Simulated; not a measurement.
# Be2CdS3: from a guess to a relaxed structure, part 3 of 3

Aim: relax a trial structure of Be2CdS3 and see where it ends.

DFT PBE, scalar-relativistic, plane waves, PAW. The steps go on from the part before.

**5. Final relaxation**

The end of the coarse run is made exact in the group found at a tolerance of 0.06 Å and reduced to its primitive cell.

The input, input.yaml:

```yaml
crystal:
  lattice:
    - [4.2697636617, 0.0, 0.0]
    - [-2.1348818309, 3.6977237992, 0.0]
    - [0.0, 0.0, 7.0164609167]
  atoms:
    - { symbol: Be, position: [0.3333333333, 0.6666666667, 0.3537608591] }
    - { symbol: Be, position: [0.3333333333, 0.6666666667, 0.6462391409] }
    - { symbol: Cd, position: [0.6666666667, 0.3333333333, 0.0] }
    - { symbol: S, position: [0.6666666667, 0.3333333333, 0.5] }
    - { symbol: S, position: [0.0, 0.0, 0.0] }
    - { symbol: S, position: [0.0, 0.0, 0.5] }
basis:
  ecutwfc: 420
kpoints:
  mp_grid: { grid: [12, 12, 6] }
hamiltonian:
  xc: pbe
scf:
  occupations: { method: gaussian, width: 0.1 }
output:
  forces: true
  stress: true
  eigenvalues: true
relax:
  adjacent_minimum: "off"
  f_tol: 0.01
  max_steps: 80
  cell: { stress_tol: 0.05 }
```

Launch:

```console
dft run input.yaml --threads 1 --pin off --max-ram 2560MiB --backend cpu --events-out ev --progress --plain --runs-dir out
```

The program printed:

```text
Warning: RAYON_NUM_THREADS=1 ignored (pool sized by the plan → 1); use --threads N
Engine: dft, x86_64-unknown-linux-gnu
Pseudopotentials: kind: paw
Pseudopotential: Be, paw, valence charge 2, recommended cutoff 420 eV (normal), Be.paw
Pseudopotential: Cd, paw, valence charge 20, recommended cutoff 420 eV (normal), Cd.paw
Pseudopotential: S, paw, valence charge 6, recommended cutoff 420 eV (normal), S.paw
Functional definition: PBE
  parameter kappa = 0.804
  parameter beta = 0.06672455060314922
  exchange = pbe_x(kappa = kappa, mu = beta*pi^2/3)
  correlation = pbe_c(beta = beta)
Crystal: 6 atoms, lattice volume = 110.779 Å³
Basis set: ecut = 420 eV, 2177 PW (Γ), exchange–correlation on 60×60×96 points (8 copies of the dense FFT grid, shifted against one another)
Bands: 27, of which v1, the nominal top of the filled ones, is band 21 counted from 1 (20 counted from 0)
Symmetry: 12 space group operations
Space group: P-6m2 (ITA 187), of the structure as read, at distance tolerance 4.8e-5 Å
k-points: 76 of 864 (time reversal used)
Non-local potential: Be, projectors of the file, l = 0: 2, l = 1: 2, l = 2: 1
Non-local potential: Cd, projectors of the file, l = 0: 3, l = 1: 2, l = 2: 2, l = 3: 1
Non-local potential: S, projectors of the file, l = 0: 2, l = 1: 2, l = 2: 2
PAW form: soft (Blöchl's): semilocal exchange-correlation on the pseudo side does not see the compensation charge
PAW one-centre angular grid: Be, 110 points (default); XC on 64 Gauss nodes
PAW one-centre angular grid: Cd, 590 points (default); XC on 64 Gauss nodes
PAW one-centre angular grid: S, 110 points (default); XC on 64 Gauss nodes
Initial density: superposition of atomic densities (neutral atoms: chi_scale 0, normalization atom), corrected by the library's trained network
Initial wavefunctions: pseudopotential atomic-orbital guess
Functional: x = pbe(κ = 0.804, μ = 0.2195149727645171), c = pbe(β = 0.06672455060314922)
SCF iter   1: F=—  HF=-11141.927403 eV  |F-HF|=—  |Δ(HF+E_count)|=         —  Δρ=5.43e-3  dr2=6.30e-2  ethr=1.77e-3  ⟨swp⟩=6.4  Hψ=9586  notcnv=0
preconditioner: auto → Kerker (q_TF=auto, 2.321 Å⁻¹)  [metal: Δε(μ)=0.022 eV  Ē_g=9.095 eV  σ=0.100 eV  W_gap=0.12  n_scr=22 (ndim 8)  ℏωp=20.6 eV  f_vac=0.000  D(μ)=4.05/eV (n_scr^D=34)]
SCF iter   2: F=—  HF=-11141.916491 eV  |F-HF|=—  |Δ(HF+E_count)|=   1.09e-2  Δρ=2.64e-3  dr2=1.60e-2  ethr=1.50e-4  ⟨swp⟩=1.0  Hψ=2662  notcnv=0  defer=1
SCF iter   3: F=—  HF=-11141.913586 eV  |F-HF|=—  |Δ(HF+E_count)|=   2.90e-3  Δρ=5.78e-4  dr2=6.97e-4  ethr=3.80e-5  ⟨swp⟩=2.1  Hψ=2462  notcnv=0  defer=1
SCF iter   4: F=—  HF=-11141.913546 eV  |F-HF|=—  |Δ(HF+E_count)|=   4.04e-5  Δρ=2.24e-4  dr2=1.17e-4  ethr=1.66e-6  ⟨swp⟩=2.2  Hψ=2634  notcnv=0  defer=1
SCF iter   5: F=—  HF=-11141.913563 eV  |F-HF|=—  |Δ(HF+E_count)|=   1.69e-5  Δρ=8.27e-5  dr2=1.93e-5  ethr=2.79e-7  ⟨swp⟩=2.2  Hψ=2624  notcnv=0  defer=1
SCF iter   6: F=—  HF=-11141.913656 eV  |F-HF|=—  |Δ(HF+E_count)|=   9.32e-5  Δρ=3.07e-5  dr2=2.14e-6  ethr=4.59e-8  ⟨swp⟩=2.1  Hψ=2488  notcnv=0  defer=1
SCF iter   7: F=—  HF=-11141.913656 eV  |F-HF|=—  |Δ(HF+E_count)|=   1.18e-7  Δρ=1.74e-5  dr2=5.06e-7  ethr=5.11e-9  ⟨swp⟩=2.1  Hψ=3174  notcnv=0  defer=1
SCF iter   8: F=-11141.913656 eV  HF=-11141.913656 eV  |F-HF|=1.67e-8  |Δ(HF+E_count)|=   7.88e-8  Δρ=5.18e-6  dr2=4.41e-8  ethr=2.38e-10  ⟨swp⟩=5.6  Hψ=8938  notcnv=0
SCF 1 converged in 8 iterations: F = -11141.913656 eV  dr2 = 4.41e-8
relax step   1: F+E_penalty+E_count = -11141.91365623 eV  Δ(F+E_penalty+E_count) = +0.000e0 eV  max|allowed force component| = 3.961e-2 eV/Å  Δτ_max = 0.0000 Å  P = +0.665 GPa  Ω = 110.779 Å³  (8 SCF iters, dr2 threshold 1.00e-7 eV, accepted)
Crystal: 6 atoms, lattice volume = 111.907 Å³
Initial density: handed on by an earlier stage of this run
Initial wavefunctions: those handed on with the density
iter 1 solved again at ethr=2.54e-6 eV; its pass at ethr=3.10e-3 eV (dr2=1.07e-3 eV) is discarded
SCF iter   1: F=—  HF=-11141.917095 eV  |F-HF|=—  |Δ(HF+E_count)|=         —  Δρ=5.82e-4  dr2=1.02e-3  ethr=2.54e-6  ⟨swp⟩=2.0  Hψ=9995  notcnv=0
preconditioner: auto → Kerker (q_TF=auto, 2.317 Å⁻¹)  [metal: Δε(μ)=0.020 eV  Ē_g=9.048 eV  σ=0.100 eV  W_gap=0.11  n_scr=22 (ndim 8)  ℏωp=20.5 eV  f_vac=0.000  D(μ)=4.24/eV (n_scr^D=34)]
SCF iter   2: F=—  HF=-11141.916976 eV  |F-HF|=—  |Δ(HF+E_count)|=   1.19e-4  Δρ=3.06e-4  dr2=2.75e-4  ethr=2.43e-6  ⟨swp⟩=1.0  Hψ=2052  notcnv=0
SCF iter   3: F=—  HF=-11141.917024 eV  |F-HF|=—  |Δ(HF+E_count)|=   4.84e-5  Δρ=5.43e-5  dr2=1.23e-5  ethr=6.55e-7  ⟨swp⟩=1.4  Hψ=2082  notcnv=0
SCF iter   4: F=—  HF=-11141.917022 eV  |F-HF|=—  |Δ(HF+E_count)|=   2.37e-6  Δρ=2.57e-5  dr2=1.62e-6  ethr=2.92e-8  ⟨swp⟩=1.8  Hψ=2466  notcnv=0
SCF iter   5: F=-11141.917022 eV  HF=-11141.917022 eV  |F-HF|=9.16e-8  |Δ(HF+E_count)|=   2.88e-7  Δρ=1.16e-5  dr2=1.84e-7  ethr=1.43e-9  ⟨swp⟩=5.1  Hψ=8225  notcnv=0
SCF 2 converged in 5 iterations: F = -11141.917022 eV  dr2 = 1.84e-7
relax step   2: F+E_penalty+E_count = -11141.91702156 eV  Δ(F+E_penalty+E_count) = -3.365e-3 eV  max|allowed force component| = 5.753e-3 eV/Å  Δτ_max = 0.0060 Å  P = +0.092 GPa  Ω = 111.907 Å³  energy of the carried Pulay correction = -1.632e-4 eV  (5 SCF iters, dr2 threshold 6.00e-7 eV, accepted)
Crystal: 6 atoms, lattice volume = 112.016 Å³
Basis set: ecut = 420 eV, 2189 PW (Γ), exchange–correlation on 60×60×96 points (8 copies of the dense FFT grid, shifted against one another)
iter 1 solved again at ethr=7.42e-8 eV; its pass at ethr=3.10e-3 eV (dr2=3.12e-5 eV) is discarded
SCF iter   1: F=—  HF=-11141.917019 eV  |F-HF|=—  |Δ(HF+E_count)|=         —  Δρ=1.06e-4  dr2=3.08e-5  ethr=7.42e-8  ⟨swp⟩=2.0  Hψ=9874  notcnv=0
preconditioner: auto → Kerker (q_TF=auto, 2.317 Å⁻¹)  [metal: Δε(μ)=0.003 eV  Ē_g=9.041 eV  σ=0.100 eV  W_gap=0.02  n_scr=22 (ndim 8)  ℏωp=20.5 eV  f_vac=0.000  D(μ)=4.24/eV (n_scr^D=34)]
SCF iter   2: F=—  HF=-11141.917095 eV  |F-HF|=—  |Δ(HF+E_count)|=   7.60e-5  Δρ=5.66e-5  dr2=9.15e-6  ethr=7.33e-8  ⟨swp⟩=1.0  Hψ=2052  notcnv=0
SCF iter   3: F=—  HF=-11141.917094 eV  |F-HF|=—  |Δ(HF+E_count)|=   1.58e-6  Δρ=9.88e-6  dr2=3.99e-7  ethr=2.18e-8  ⟨swp⟩=1.4  Hψ=2083  notcnv=0
SCF iter   4: F=—  HF=-11141.917093 eV  |F-HF|=—  |Δ(HF+E_count)|=   8.18e-8  Δρ=5.05e-6  dr2=7.79e-8  ethr=1.39e-10  ⟨swp⟩=4.0  Hψ=6737  notcnv=0
SCF iter   5: F=-11141.917093 eV  HF=-11141.917093 eV  |F-HF|=1.33e-9  |Δ(HF+E_count)|=   1.49e-8  Δρ=1.56e-6  dr2=4.73e-9  ethr=1.39e-10  ⟨swp⟩=4.1  Hψ=6732  notcnv=0
SCF 3 converged in 5 iterations: F = -11141.917093 eV  dr2 = 4.73e-9
relax step   3: F+E_penalty+E_count = -11141.91709345 eV  Δ(F+E_penalty+E_count) = -7.189e-5 eV  max|allowed force component| = 1.660e-3 eV/Å  Δτ_max = 0.0002 Å  P = +0.005 GPa  Ω = 112.016 Å³  energy of the carried Pulay correction = -1.790e-4 eV  (5 SCF iters, dr2 threshold 5.85e-8 eV, accepted)
Initial wavefunctions: pseudopotential atomic-orbital guess (no wavefunctions were taken with the density)
iter 1 solved again at ethr=2.21e-6 eV; its pass at ethr=3.10e-3 eV (dr2=9.28e-4 eV) is discarded
SCF iter   1: F=—  HF=-11141.917179 eV  |F-HF|=—  |Δ(HF+E_count)|=         —  Δρ=1.69e-5  dr2=7.30e-8  ethr=2.21e-6  ⟨swp⟩=2.1  Hψ=13231  notcnv=0
eigensolver tolerance schedule: the retry pair's looser diagonalisation over-reported the residual by 12717.11 of it (diagonalisation noise at an unbounded share of the residual, at the tolerance the schedule requests for it); recorded, not acted on — ethr = c·dr2/N_el stays at c = 1.0e-1
preconditioner: auto → Kerker (q_TF=auto, 2.317 Å⁻¹)  [metal: Δε(μ)=0.002 eV  Ē_g=9.041 eV  σ=0.100 eV  W_gap=0.01  n_scr=22 (ndim 8)  ℏωp=20.5 eV  f_vac=0.000  D(μ)=4.24/eV (n_scr^D=34)]
SCF iter   2: F=—  HF=-11141.917274 eV  |F-HF|=—  |Δ(HF+E_count)|=   9.48e-5  Δρ=8.02e-6  dr2=2.03e-8  ethr=1.74e-10  ⟨swp⟩=3.2  Hψ=4780  notcnv=0
SCF iter   3: F=—  HF=-11141.917274 eV  |F-HF|=—  |Δ(HF+E_count)|=   2.47e-8  Δρ=3.68e-6  dr2=5.45e-9  ethr=4.83e-11  ⟨swp⟩=1.0  Hψ=2082  notcnv=0
SCF iter   4: F=—  HF=-11141.917274 eV  |F-HF|=—  |Δ(HF+E_count)|=   5.58e-9  Δρ=4.91e-7  dr2=4.52e-10  ethr=1.30e-11  ⟨swp⟩=2.0  Hψ=2970  notcnv=0
SCF iter   5: F=—  HF=-11141.917274 eV  |F-HF|=—  |Δ(HF+E_count)|=  2.18e-11  Δρ=2.00e-7  dr2=1.79e-10  ethr=1.08e-12  ⟨swp⟩=2.0  Hψ=3591  notcnv=0
SCF iter   6: F=-11141.917274 eV  HF=-11141.917274 eV  |F-HF|=9.09e-12  |Δ(HF+E_count)|=  1.09e-11  Δρ=7.26e-8  dr2=1.06e-11  ethr=1.00e-12  ⟨swp⟩=3.0  Hψ=7220  notcnv=0
SCF 4 converged in 6 iterations: F = -11141.917274 eV  dr2 = 1.06e-11
relax step   4: F+E_penalty+E_count = -11141.91727378 eV  Δ(F+E_penalty+E_count) = -1.803e-4 eV  max|allowed force component| = 1.646e-3 eV/Å  Δτ_max = 0.0000 Å  P = +0.005 GPa  Ω = 112.016 Å³  stress off target by 8.24e-3 GPa  SCF on the basis re-selected at this cell (its energy is not comparable with the rows above)  (6 SCF iters)
basis re-selected at this cell: Δ(F+E_penalty+E_count) = -1.803e-4 eV, ΔP = -0.000 GPa vs the last step (what re-selecting the basis moved, of the pressure what is left beyond the Pulay correction that the steps carried, after the strain that the cell walked since its last selection, with what the two solves' SCF thresholds leave and, on support functions, any second-order correction that the steps lacked; it is no measure of the basis error at this ecutwfc). This SCF's stress stands 8.24e-3 GPa from its target on what of the cell is left free (relax.cell.stress_tol is 5.00e-2 GPa) and its largest allowed force component is 1.65e-3 eV/Å (relax.f_tol is 1.00e-2 eV/Å): within both
SCF converged after 6 iterations
Free energy (F): -11141.917274 eV
Harris-Foulkes:  -11141.917274 eV  (|F-HF|=9.09e-12)
Internal energy: -11141.896090 eV  (E = F + TS)
E sigma→0 (E₀):  -11141.906682 eV
Entropy (-TS):   -0.021184 eV (-3.531 meV/atom)
Fermi energy:    7.417261 eV
--- Per-component energies (eV) ---
  E_band       = -516.309798
  E_kinetic    = 852.225350
  E_local      = -4826.220129  (includes V_loc(G=0)·N_el)
  E_nonlocal   = 130.646363
  E_hartree    = 2201.151178
  E_xc         = -501.589249
  E_vxc        = -517.873828  (∫ρ·V_xc dr)
  E_paw        = -6002.558507  (= ΣΔE_a)
  E_vpaw       = -557.389935  (= ΣTr[D̂ρ^β])
  E_aug_tail   = 0.000018  (compensation charges beyond the density's cutoff)
  E_ewald      = -2995.551115
  E_smearing   = -0.021184  (= −TS)
  E_closure    = 0.000000  (closes the sum)
  Σ components = -11141.917274   (vs F -11141.917274, Δ=0.00e0)
--- Forces (eV/Å), atoms counted from 1 ---
  atom   1  Be     0.00000000    -0.00000000    -0.00164639
  atom   2  Be     0.00000000    -0.00000000     0.00164639
  atom   3  Cd    -0.00000000     0.00000000    -0.00000000
  atom   4  S     -0.00000000     0.00000000     0.00000000
  atom   5  S      0.00000000     0.00000000     0.00000000
  atom   6  S      0.00000000     0.00000000    -0.00000000
  max |Σ_I F_I| component: 5.49e-17 eV/Å
--- Stress (GPa, compression-positive) ---
        0.008239      -0.000000      -0.000000
       -0.000000       0.008239       0.000000
       -0.000000       0.000000      -0.001572
  P = ⅓ Tr σ = 0.0050 GPa (0.050 kbar)
--- Band table (eV; the first three rows and the last of 76) ---
  k-point 0: bands = ["-95.6564", "-56.7501", "-56.7110", "-56.7110", "-8.4736", "-6.2425", "-2.5806", "-2.0842", "-2.0842", "-1.5387", "-1.5387", "-1.3146", "1.1307", "1.9101", "1.9101", "4.4009", "4.4009", "5.0121", "5.3087", "5.3087", "5.3410", "6.1994", "7.0244", "9.7163", "10.2509", "11.1955", "11.1955"]
  k-point 1: bands = ["-95.6564", "-56.7501", "-56.7110", "-56.7110", "-8.4701", "-6.2513", "-2.5798", "-2.0841", "-2.0841", "-1.5391", "-1.5391", "-1.3392", "1.2753", "1.9123", "1.9123", "4.4045", "4.4045", "4.4893", "5.2999", "5.2999", "5.6715", "6.3049", "6.9784", "9.5010", "10.4854", "10.9133", "10.9133"]
  k-point 2: bands = ["-95.6564", "-56.7501", "-56.7110", "-56.7110", "-8.4630", "-6.2690", "-2.5779", "-2.0839", "-2.0839", "-1.5399", "-1.5399", "-1.3853", "1.6236", "1.9168", "1.9168", "3.8382", "4.4119", "4.4119", "5.2823", "5.2823", "5.8281", "6.4151", "7.1081", "9.1529", "10.6260", "10.6260", "10.7665"]
  k-point 75: bands = ["-95.6563", "-56.7501", "-56.7112", "-56.7112", "-6.4204", "-6.2401", "-5.8818", "-1.7746", "-1.7635", "-1.6425", "-1.6272", "-1.0757", "-0.9579", "1.5906", "2.5193", "4.1255", "4.3098", "4.9138", "5.0327", "5.1076", "6.9194", "7.3890", "8.3258", "9.0667", "10.3784", "10.8962", "11.8390"]
--- Relaxed structure (3 steps of the walk, 3 accepted, 1 SCFs on fresh bases) ---
  F+E_penalty+E_count = -11141.91727378 eV   max|allowed force component| = 1.646e-3 eV/Å   (the final SCF, on the basis selected at the relaxed cell)
  cell:  # Å, volume = 112.0165 Å³
    - [4.2903555239031075, 2.9006694678602566e-11, 0.0]
    - [-2.145177761976674, 3.7155568749524814, 0.0]
    - [0.0, 0.0, 7.026915245612612]
  atoms:
    - { symbol: Be, position: [0.3333333333333333, 0.6666666666666669, 0.35463954258359986] }
    - { symbol: Be, position: [0.3333333333333333, 0.6666666666666669, 0.6453604574164002] }
    - { symbol: Cd, position: [0.6666666666666666, 0.33333333333333337, 0.0] }
    - { symbol: S, position: [0.6666666666666666, 0.33333333333333337, 0.5000000000000001] }
    - { symbol: S, position: [-6.163028790779961e-33, -2.2222592984629253e-33, 0.0] }
    - { symbol: S, position: [9.250507166162772e-34, -5.555648246349814e-34, 0.5000000000000001] }
```

Wall time 55 s (1 thread of Intel Xeon Platinum 8488C (Sapphire Rapids), shared host); peak memory 0.55 GiB.

Relaxation path:

```csv
step,E - E(step 1) (eV/cell),largest force component (eV/Å),pressure (GPa),volume (Å³)
1,0.0000,0.0396,0.66,110.78
2,-0.0034,0.0058,0.09,111.91
3,-0.0034,0.0017,0.01,112.02
4,-0.0036,0.0016,0.00,112.02
```

Step 1 is the start. Step 4 repeats the geometry before it on a plane-wave basis chosen anew for that cell, so its energy need not be comparable with the rows above.

|  | before | after | change |
| --- | --- | --- | --- |
| a (Å) | 4.270 | 4.290 | +0.5 % |
| b (Å) | 4.270 | 4.290 | +0.5 % |
| c (Å) | 7.016 | 7.027 | +0.1 % |
| volume (Å³/atom) | 18.46 | 18.67 | +1.1 % |
| shortest distance (Å) | 2.052 | 2.043 | -0.5 % |
| space group (0.01 Å) | P-6m2 | P-6m2 | same |

The run keeps the 12 symmetry operations of the start, so it could not have lowered the symmetry.

**6. Variant: mixing.algorithm anderson, mixing.beta 0.2**

The input, input.yaml:

```yaml
crystal:
  lattice:
    - [4.2903555239, 0.0, 0.0]
    - [-2.145177762, 3.715556875, 0.0]
    - [0.0, 0.0, 7.0269152456]
  atoms:
    - { symbol: Be, position: [0.3333333333, 0.6666666667, 0.3546395426] }
    - { symbol: Be, position: [0.3333333333, 0.6666666667, 0.6453604574] }
    - { symbol: Cd, position: [0.6666666667, 0.3333333333, 0.0] }
    - { symbol: S, position: [0.6666666667, 0.3333333333, 0.5] }
    - { symbol: S, position: [0.0, 0.0, 0.0] }
    - { symbol: S, position: [0.0, 0.0, 0.5] }
basis:
  ecutwfc: 420
kpoints:
  mp_grid: { grid: [12, 12, 6] }
hamiltonian:
  xc: pbe
scf:
  occupations: { method: gaussian, width: 0.1 }
  mixing: { algorithm: anderson, beta: 0.2 }
output:
  forces: true
  eigenvalues: true
  stress: true
```

Launch:

```console
dft run input.yaml --threads 1 --pin off --max-ram 2560MiB --backend cpu --events-out ev --progress --plain --runs-dir out
```

The program printed, cut to the lines that bear on the results:

```text
Warning: RAYON_NUM_THREADS=1 ignored (pool sized by the plan → 1); use --threads N
[...]
[... 5 set-up lines as earlier in the session ...]
[...]
Crystal: 6 atoms, lattice volume = 112.016 Å³
[...]
  atom   3  Cd     0.00000000    -0.00000000     0.00000000
  atom   4  S      0.00000000    -0.00000000     0.00000000
  atom   5  S     -0.00000000     0.00000000     0.00000000
  atom   6  S      0.00000000     0.00000000     0.00000000
[...]
--- Stress (GPa, compression-positive) ---
        0.008424       0.000000       0.000000
        0.000000       0.008424       0.000000
        0.000000       0.000000      -0.001733
  P = ⅓ Tr σ = 0.0050 GPa (0.050 kbar)
--- Band table (eV; the first three rows and the last of 76) ---
[... band rows left out ...]
[...]
```

It took 14 s on 1 thread of Intel Xeon Platinum 8488C (Sapphire Rapids), shared host; peak memory 0.52 GiB.

| run | ending | energy change | pressure (GPa) | gap (eV) | force (eV/Å) | cycles | time |
| --- | --- | --- | --- | --- | --- | --- | --- |
| step 5 | converged | 0 | 0.0 | 0.00 | 0.00 | - | 55 s |
| variant | converged | 0.0 meV/atom | 0.0 | 0.00 | 0.00 | 11 | 14 s |

With the changed mixing the energy agrees within 0.5 meV/atom.

**7. What came out**

This closing draws on all 3 parts. Changes of volume or cell count from the first structure of part 1.

```
                              quantity                                                                       value
symmetry at the end (tolerance 0.05 Å)                                                 space group P-6m2 (No. 187)
                     conventional cell  a = 4.290 Å, b = 4.290 Å, c = 7.027 Å, α = 90.00°, β = 90.00°, γ = 120.00°
                                volume                                                               18.67 Å³/atom
              energy over the elements                                                               +0.71 eV/atom
                       gap on the mesh                                                                none (metal)
```

**Reading.** The space group P-6m2 (No. 187) is kept, and the volume per atom shrinks by 11.4 % from the first guess. With a positive formation energy it can't be a ground state. No finished test with a distortion of lower symmetry is shown, so the end may be a saddle point. The final runs have no spin polarisation, so no magnetic state was tried and one may lie lower.
